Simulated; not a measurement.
# Cu(NH3)(SiH3) (CuH₆NSi): one molecule under many settings

Aim: run Cu(NH3)(SiH3) (CuH₆NSi) under a spread of inputs, and see what each costs and gives.

The runs use an electronic-structure code, Gaussian basis; the settings change from run to run.

### Step 1. The molecule

The structure was relaxed beforehand with PBE0-D4 in a triple-zeta def2 set.

9 atoms, charge 0, spin multiplicity 1.

Atoms are counted from 1 here; the program's logs count them from 0.

Bond lengths: Cu1–N2 2.007 Å, Cu1–Si6 2.266 Å, N2–H3 1.015 Å, N2–H4 1.015 Å, N2–H5 1.015 Å, Si6–H7 1.501 Å, Si6–H8 1.501 Å, Si6–H9 1.501 Å. Angles: N2–Cu1–Si6 180.0°, Cu1–N2–H3 111.4°, Cu1–N2–H4 111.4°, Cu1–N2–H5 111.4°, H3–N2–H4 107.5°, H3–N2–H5 107.5°, H4–N2–H5 107.5°, Cu1–Si6–H7 114.6°, Cu1–Si6–H8 114.6°, Cu1–Si6–H9 114.6°, H7–Si6–H8 103.9°, H7–Si6–H9 103.9°, H8–Si6–H9 103.9°.

### Step 2. SPW92/aug-cc-pVDZ

This run has coordinates scaled by 0.96.

Input file in.yaml:

```yaml
crystal:
  periodic: [false, false, false]
  atoms:
    - {symbol: Cu, position_ang: [0.000314, -0.001101, 0.191783]}
    - {symbol: N, position_ang: [-0.000195, -0.014456, 2.118406]}
    - {symbol: H, position_ang: [-0.892725, -0.181022, 2.471970]}
    - {symbol: H, position_ang: [0.303767, 0.837913, 2.479563]}
    - {symbol: H, position_ang: [0.587967, -0.707728, 2.468837]}
    - {symbol: Si, position_ang: [0.000286, 0.013597, -1.983309]}
    - {symbol: H, position_ang: [1.261230, 0.372613, -2.580223]}
    - {symbol: H, position_ang: [-0.937777, 0.932147, -2.576177]}
    - {symbol: H, position_ang: [-0.322857, -1.251972, -2.590850]}
basis:
  gaussian: {orbitals: aug-cc-pVDZ}
hamiltonian: {xc: {name: SPW92}}
scf: {omitted_lower_state_checks: [starts]}
```

Started as:

```console
$ dft run in.yaml --threads 4 --pin off --events-out ev --progress --plain --max-ram 3916MiB
```

Log:

```text
Functional definition: SPW92
  name "SPW92"
  cite "Dirac, Proc. Camb. Phil. Soc. 26, 376 (1930) doi:10.1017/S0305004100016108"
  cite "Slater, Phys. Rev. 81, 385 (1951) doi:10.1103/PhysRev.81.385"
  cite "Perdew & Wang, Phys. Rev. B 45, 13244 (1992) doi:10.1103/PhysRevB.45.13244"
  exchange = slater_x
  correlation = pw_c
these checks for a lower state are left out or cut short: starts
1537 factors; their error is unknown
mean field evaluation 1: about -53976.2453 eV, gradient 7.9e1 eV
mean field evaluation 2: about -53330.8852 eV, gradient 6.0e2 eV
mean field evaluation 4: about -53986.7994 eV, gradient 3.8e1 eV
mean field evaluation 8: about -53987.9487 eV, gradient 2.0e-1 eV
mean field evaluation 16: about -53987.9021 eV, gradient 4.4e-5 eV
mean field -53987.90206832 eV, -1984.0188066963 hartree, gradient 4.7e-5 eV, S^2 0.000000; 0 other end points of the search recorded, 0 dependent functions left out
reference -53987.90215918 eV, -1984.0188100355 hartree; 28, 28 occupied and 135, 135 virtual orbitals, 1537 factors
Total energy: -53987.90215918 eV, -1984.0188100355 hartree
Checks for a lower state left out: starts
```

It took 0.95 s on 4 threads of Intel Xeon at 2.60GHz, shared host.

### Step 3. wPBEh/aug-cc-pVDZ

Input file in.yaml:

```yaml
crystal:
  periodic: [false, false, false]
  atoms:
    - {symbol: Cu, position_ang: [0.000327, -0.001147, 0.199774]}
    - {symbol: N, position_ang: [-0.000203, -0.015059, 2.206673]}
    - {symbol: H, position_ang: [-0.929922, -0.188565, 2.574968]}
    - {symbol: H, position_ang: [0.316424, 0.872826, 2.582878]}
    - {symbol: H, position_ang: [0.612465, -0.737216, 2.571705]}
    - {symbol: Si, position_ang: [0.000298, 0.014163, -2.065947]}
    - {symbol: H, position_ang: [1.313782, 0.388138, -2.687732]}
    - {symbol: H, position_ang: [-0.976851, 0.970986, -2.683518]}
    - {symbol: H, position_ang: [-0.336310, -1.304137, -2.698802]}
basis:
  gaussian: {orbitals: aug-cc-pVDZ}
hamiltonian: {xc: {name: wPBEh}}
scf: {omitted_lower_state_checks: [starts]}
```

The command is unchanged.

Log, cut to the lines that bear on the results:

```text
Functional definition: wPBEh
  name "wPBEh"
  cite "Heyd, Scuseria & Ernzerhof, J. Chem. Phys. 118, 8207 (2003) doi:10.1063/1.1564060"
  cite "Krukau, Vydrov, Izmaylov & Scuseria, J. Chem. Phys. 125, 224106 (2006) doi:10.1063/1.2404663"
  cite "Heyd & Scuseria, J. Chem. Phys. 120, 7274 (2004) doi:10.1063/1.1668634"
  cite "Ernzerhof & Perdew, J. Chem. Phys. 109, 3313 (1998) doi:10.1063/1.476928"
  cite "Perdew, Burke & Ernzerhof, Phys. Rev. Lett. 77, 3865 (1996) doi:10.1103/PhysRevLett.77.3865"
  parent pbe
[...]
1650 factors; their error is unknown
200 factors; integrals over basis functions are off by at most 4.8e-6 eV
[...]
mean field -54097.39032643 eV, -1988.0424259681 hartree, gradient 3.7e-5 eV, S^2 0.000000; 0 other end points of the search recorded, 0 dependent functions left out
reference -54097.39041757 eV, -1988.0424293173 hartree; 28, 28 occupied and 135, 135 virtual orbitals, 1650 factors
Total energy: -54097.39041757 eV, -1988.0424293173 hartree
Checks for a lower state left out: starts
```

Wall time 2.1 s (4 threads of Intel Xeon at 2.60GHz, shared host).

### Step 4. rPW86-PBE/STO-3G

Options: charge -1, multiplicity 2, coordinates scaled by 1.05.

Input file in.yaml:

```yaml
crystal:
  periodic: [false, false, false]
  atoms:
    - {symbol: Cu, position_ang: [0.000343, -0.001204, 0.209763]}
    - {symbol: N, position_ang: [-0.000213, -0.015812, 2.317007]}
    - {symbol: H, position_ang: [-0.976418, -0.197993, 2.703717]}
    - {symbol: H, position_ang: [0.332245, 0.916467, 2.712022]}
    - {symbol: H, position_ang: [0.643089, -0.774077, 2.700290]}
    - {symbol: Si, position_ang: [0.000313, 0.014872, -2.169244]}
    - {symbol: H, position_ang: [1.379471, 0.407545, -2.822118]}
    - {symbol: H, position_ang: [-1.025693, 1.019536, -2.817694]}
    - {symbol: H, position_ang: [-0.353125, -1.369344, -2.833742]}
basis:
  gaussian: {orbitals: STO-3G}
total_charge: -1
magnetization: {spin_polarized: true, initial_magnetization: 1}
hamiltonian: {xc: {name: rPW86-PBE}}
scf: {omitted_lower_state_checks: [starts]}
```

Same command.

Log, cut to the lines that bear on the results:

```text
Functional definition: rPW86-PBE
  name "rPW86-PBE"
  cite "Murray, Lee & Langreth, J. Chem. Theory Comput. 5, 2754 (2009) doi:10.1021/ct900365q"
  cite "Perdew, Burke & Ernzerhof, Phys. Rev. Lett. 77, 3865 (1996) doi:10.1103/PhysRevLett.77.3865"
  parent pbe
[...]
397 factors; integrals over basis functions are off by at most 6.8e-4 eV
[...]
mean field -53507.52740083 eV, -1966.3653632757 hartree, gradient 3.7e-6 eV, S^2 2.183962; 0 other end points of the search recorded, 0 dependent functions left out
reference -53507.52748622 eV, -1966.3653664139 hartree; 29, 28 occupied and 9, 10 virtual orbitals, 397 factors
Total energy: -53507.52748622 eV, -1966.3653664139 hartree
Checks for a lower state left out: starts
```

Run time: 9.5 s. Hardware: 4 threads of Intel Xeon at 2.60GHz, shared host.

⟨S²⟩ 2.184. The spin excess of 1.43 shows a contaminated determinant.

### Step 5. The runs in one table

```csv
level,charge,multiplicity,geometry,functions,energy (eV),time
SPW92/aug-cc-pVDZ,0,1,scaled,163,-53987.902,0.95 s
wPBEh/aug-cc-pVDZ,0,1,relaxed,163,-54097.390,2.1 s
rPW86-PBE/STO-3G,-1,2,scaled,38,-53507.527,9.5 s
```

### Step 6. Summary of results

| quantity | value |
| --- | --- |
| runs | 3 |
| quickest | SPW92/aug-cc-pVDZ, 0.95 s |
| slowest | rPW86-PBE/STO-3G, 9.5 s |

In words: The runs differ in state or geometry as well as level, so their energies can't be set against each other. Run time spans a factor of 10, from SPW92/aug-cc-pVDZ to rPW86-PBE/STO-3G. 
